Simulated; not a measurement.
# Ca2CuO3: magnetic states, part 2 of 2

Aim: for Ca2CuO3, compare magnetic states; the runs are relaxing cell and atoms and single point.

DFT r2SCAN, scalar-relativistic, plane waves, PAW, and further levels as typed in the inputs. The steps go on from the part before.

### 3 Single point: PBE+U (U: Cu 8 eV)

It takes the final geometry of step 2.

The input, input.yaml:

```yaml
crystal:
  lattice:
    - [3.2480313, 3.13e-08, 1.5263e-06]
    - [7.22e-08, 7.5488712257, 0.0001761353]
    - [1.6240185428, 1.8873618049, 6.0706882223]
  atoms:
    - { symbol: Ca, position: [0.6495961662, 0.0747795153, 0.7008063652] }
    - { symbol: Ca, position: [0.6495961662, 0.5747795153, 0.7008063652] }
    - { symbol: Ca, position: [0.3504038338, 0.4252204847, 0.2991936348] }
    - { symbol: Ca, position: [0.3504038338, 0.9252204847, 0.2991936348] }
    - { symbol: Cu, position: [0.0, 0.25, 0.0], spin: 1.0 }
    - { symbol: Cu, position: [0.0, 0.75, 0.0], spin: -1.0 }
    - { symbol: O, position: [0.8396230128, 0.1697762684, 0.3207551839] }
    - { symbol: O, position: [0.8396230128, 0.6697762684, 0.3207551839] }
    - { symbol: O, position: [0.1603769872, 0.3302237316, 0.6792448161] }
    - { symbol: O, position: [0.1603769872, 0.8302237316, 0.6792448161] }
    - { symbol: O, position: [0.0, 0.0, 0.0] }
    - { symbol: O, position: [0.0, 0.5, 0.0] }
magnetization:
  spin_polarized: true
scf:
  occupations: { method: gaussian, width: 0.02 }
output:
  forces: true
  stress: true
  populations: true
hamiltonian:
  hubbard: { sites: [{ species: Cu, l: d, u_eff: 8.0 }] }
  xc: pbe
kpoints:
  mp_grid: { grid: [8, 4, 4] }
```

Run with:

```sh
> dft run input.yaml --threads 8 --pin off --max-ram 16384MiB --backend cpu --events-out ev --progress --plain --runs-dir out
```

The program printed, shortened:

```text
Warning: the atoms were moved onto the symmetric positions of the space group found under crystal.symmetry.tolerance 1.0e-5 (fractional; no operation is sought that the atoms, as they stand in a round, miss by more than twice it, and no atom is moved by as much as it), and the run uses [...]
Warning: crystal.symmetry: narrowed to the stabiliser of the k-point mesh — unitary ops 4 → 2, anti-unitary 4 → 2; excluded 4 operations that carry a point of the 8×4×4 mesh (shift [0, 0, 0]) off the mesh (the run samples exactly the mesh kpoints.mp_grid names, as under [...]
Warning: RAYON_NUM_THREADS=8 ignored (pool sized by the plan → 8); use --threads N
Ca: projections on atomic orbitals take those of the free atom [Ne] 3s2 3p6 4s2, of charge +0.00 (hamiltonian.pseudopotentials.projection_atoms); the dataset's partial waves leave at most 2.9e-7 of an orbital's norm unspanned inside its sphere
Cu: projections on atomic orbitals take those of the free atom [Ne] 3s2 3p6 3d10 4s1, of charge +0.00 (hamiltonian.pseudopotentials.projection_atoms); the dataset's partial waves leave at most 2.0e-6 of an orbital's norm unspanned inside its sphere
[...]
--- Forces (eV/Å), atoms counted from 1 ---
  atom   1  Ca    -0.00000824    -0.00011470    -0.03105010
  atom   2  Ca    -0.00000824    -0.00011470    -0.03105010
  atom   3  Ca     0.00000824     0.00011470     0.03105010
  atom   4  Ca     0.00000824     0.00011470     0.03105010
  atom   5  Cu     0.00000000     0.00000000     0.00000000
  atom   6  Cu     0.00000000     0.00000000     0.00000000
  atom   7  O      0.00000544    -0.00024999     0.46149978
  atom   8  O      0.00000544    -0.00024999     0.46149978
[...]
--- Stress (GPa, compression-positive) ---
        2.505689      -0.000054      -0.000022
       -0.000054       6.438496      -0.000996
       -0.000022      -0.000998       6.296445
  P = ⅓ Tr σ = 5.0802 GPa (50.802 kbar)
--- Band table (eV; the first three rows and the last of 136) ---
[...]
Occupation matrices written to <dir>
--- Löwdin populations: 12 sites ---
  site symbol       q [e]    m [muB]
     0     Ca      8.3423     0.0018
     1     Ca      8.3423    -0.0018
     2     Ca      8.3423     0.0018
     3     Ca      8.3423    -0.0018
     4     Cu     18.0513     0.4328
     5     Cu     18.0513    -0.4328
     6      O      7.2015     0.1028
     7      O      7.2015    -0.1028
     8      O      7.2015     0.1028
     9      O      7.2015    -0.1028
    10      O      7.1361     0.0000
    11      O      7.1361     0.0000
  spilling = 0.012720 (of n_electrons = 114.000000)
```

Wall time 19 s (8 threads of Arm Neoverse V1, shared host); peak memory 1.6 GiB.

Per atom:

```csv
atom,moment in the atom's sphere (μB),Löwdin electrons
Ca1,0.00,8.34
Ca2,0.00,8.34
Ca3,0.00,8.34
Ca4,0.00,8.34
Cu5,0.49,18.05
Cu6,-0.49,18.05
O7,0.08,7.20
O8,-0.08,7.20
O9,0.08,7.20
O10,-0.08,7.20
O11,0.00,7.14
O12,0.00,7.14
```

The Löwdin counts miss 1.45 of the 114 electrons, which the atomic orbitals do not span, so they are no charges.

### 4 Single point: total moment held at 2 μB

It takes the final geometry of step 2: starting moments are set anew.

input.yaml, as its differences from that of step 3:

```diff
@@ -11,3 +11,3 @@
     - { symbol: Cu, position: [0.0, 0.25, 0.0], spin: 1.0 }
-    - { symbol: Cu, position: [0.0, 0.75, 0.0], spin: -1.0 }
+    - { symbol: Cu, position: [0.0, 0.75, 0.0], spin: 1.0 }
     - { symbol: O, position: [0.8396230128, 0.1697762684, 0.3207551839] }
@@ -20,2 +20,4 @@
   spin_polarized: true
+  initial_magnetization: 2
+  spin_locking: { lock_magnetization: hard }
 scf:
```

Run with:

```sh
> dft run input.yaml --threads 8 --pin off --max-ram 16384MiB --backend cpu --events-out ev --progress --plain --runs-dir out
```

The program printed, shortened:

```text
Warning: the atoms were moved onto the symmetric positions of the space group found under crystal.symmetry.tolerance 1.0e-5 (fractional; no operation is sought that the atoms, as they stand in a round, miss by more than twice it, and no atom is moved by as much as it), and the run uses [...]
Warning: crystal.symmetry: narrowed to the stabiliser of the k-point mesh — unitary ops 8 → 4; excluded 4 operations that carry a point of the 8×4×4 mesh (shift [0, 0, 0]) off the mesh (the run samples exactly the mesh kpoints.mp_grid names, as under crystal.symmetry.detect: false, and [...]
Warning: output.stress: scf.convergence.dr2_threshold = 1e-7 eV (the SCF's general default) is looser than the 1.2e-9 eV advised for a printed stress (1e-10 eV for each atom of the cell: 12). What an SCF threshold leaves in a stress goes as its square root, and in the free energy as the [...]
Warning: RAYON_NUM_THREADS=8 ignored (pool sized by the plan → 8); use --threads N
Ca: projections on atomic orbitals take those of the free atom [Ne] 3s2 3p6 4s2, of charge +0.00 (hamiltonian.pseudopotentials.projection_atoms); the dataset's partial waves leave at most 2.9e-7 of an orbital's norm unspanned inside its sphere
[...]
Free energy (F): -23930.134815 eV
[...]
E sigma→0 (E₀):  -23930.134815 eV
Fermi energy:    9.894741 (↑ 10.784346, ↓ 9.489242) eV
[...]
--- Forces (eV/Å), atoms counted from 1 ---
  atom   1  Ca    -0.00000968     0.00087188    -0.13319966
  atom   2  Ca    -0.00000968     0.00087188    -0.13319966
  atom   3  Ca     0.00000968    -0.00087188     0.13319966
  atom   4  Ca     0.00000968    -0.00087188     0.13319966
  atom   5  Cu     0.00000000     0.00000000     0.00000000
  atom   6  Cu     0.00000000     0.00000000     0.00000000
  atom   7  O     -0.00000547     0.00134237     0.56859304
  atom   8  O     -0.00000547     0.00134237     0.56859304
[...]
--- Stress (GPa, compression-positive) ---
        2.633935      -0.000024      -0.000046
       -0.000024       6.303537      -0.001481
       -0.000047      -0.001482       7.847319
  P = ⅓ Tr σ = 5.5949 GPa (55.949 kbar)
--- Band table (eV; the first three rows and the last of 136) ---
[...]
Occupation matrices written to <dir>
--- Löwdin populations: 12 sites ---
  site symbol       q [e]    m [muB]
     0     Ca      8.3451    -0.0004
     1     Ca      8.3451    -0.0004
     2     Ca      8.3451    -0.0004
     3     Ca      8.3451    -0.0004
     4     Cu     17.9801     0.5573
     5     Cu     17.9801     0.5573
     6      O      7.2147     0.1299
     7      O      7.2147     0.1299
     8      O      7.2147     0.1299
     9      O      7.2147     0.1299
    10      O      7.1613     0.1785
    11      O      7.1613     0.1785
  spilling = 0.012967 (of n_electrons = 114.000000)
```

Wall time 22 s (8 threads of Arm Neoverse V1, shared host); peak memory 1.6 GiB.

Site by site:

```csv
atom,moment in the atom's sphere (μB),Löwdin electrons
Ca1,0.00,8.35
Ca2,0.00,8.35
Ca3,0.00,8.35
Ca4,0.00,8.35
Cu5,0.61,17.98
Cu6,0.61,17.98
O7,0.10,7.21
O8,0.10,7.21
O9,0.10,7.21
O10,0.10,7.21
O11,0.13,7.16
O12,0.13,7.16
```

The Löwdin counts miss 1.48 of the 114 electrons, which the atomic orbitals do not span, so they are no charges.

### 5 Summary of results

This closing draws on all 2 parts.

| step | level | volume (Å³/atom) | pressure (GPa) | energy above the lowest (meV/atom) | gap on the mesh (eV) | moment (μB/cell) | largest site moment (μB) | time |
| --- | --- | --- | --- | --- | --- | --- | --- | --- |
| 2 | r2SCAN | 12.40 | 0.0 | n/a | 1.13 | 0.00 | 0.47 | 2 min |
| 3 | PBE+U (U: Cu 8 eV) | 12.40 | 5.1 | 0.0 | 1.60 | 0.00 | 0.49 | 19 s |
| 4 | PBE+U (U: Cu 8 eV) | 12.40 | 5.6 | 31.7 | 0.05 | 2.00 | 0.61 | 22 s |

Energies compare only among runs of one formula, size, charge, level and basis; each such set counts from its lowest member.

| quantity | value |
| --- | --- |
| relaxed cell, step 2 | a = 3.248 Å, b = 3.774 Å, c = 12.141 Å, α = 90.00°, β = 90.00°, γ = 90.00° |

What this shows: Among the states tried with PBE+U (U: Cu 8 eV), step 3 (moments +−) is lowest, 31.7 meV/atom under the next distinct state, step 4; cells and meshes that differ add noise of their own. The magnetic state reached may not be the lowest one.
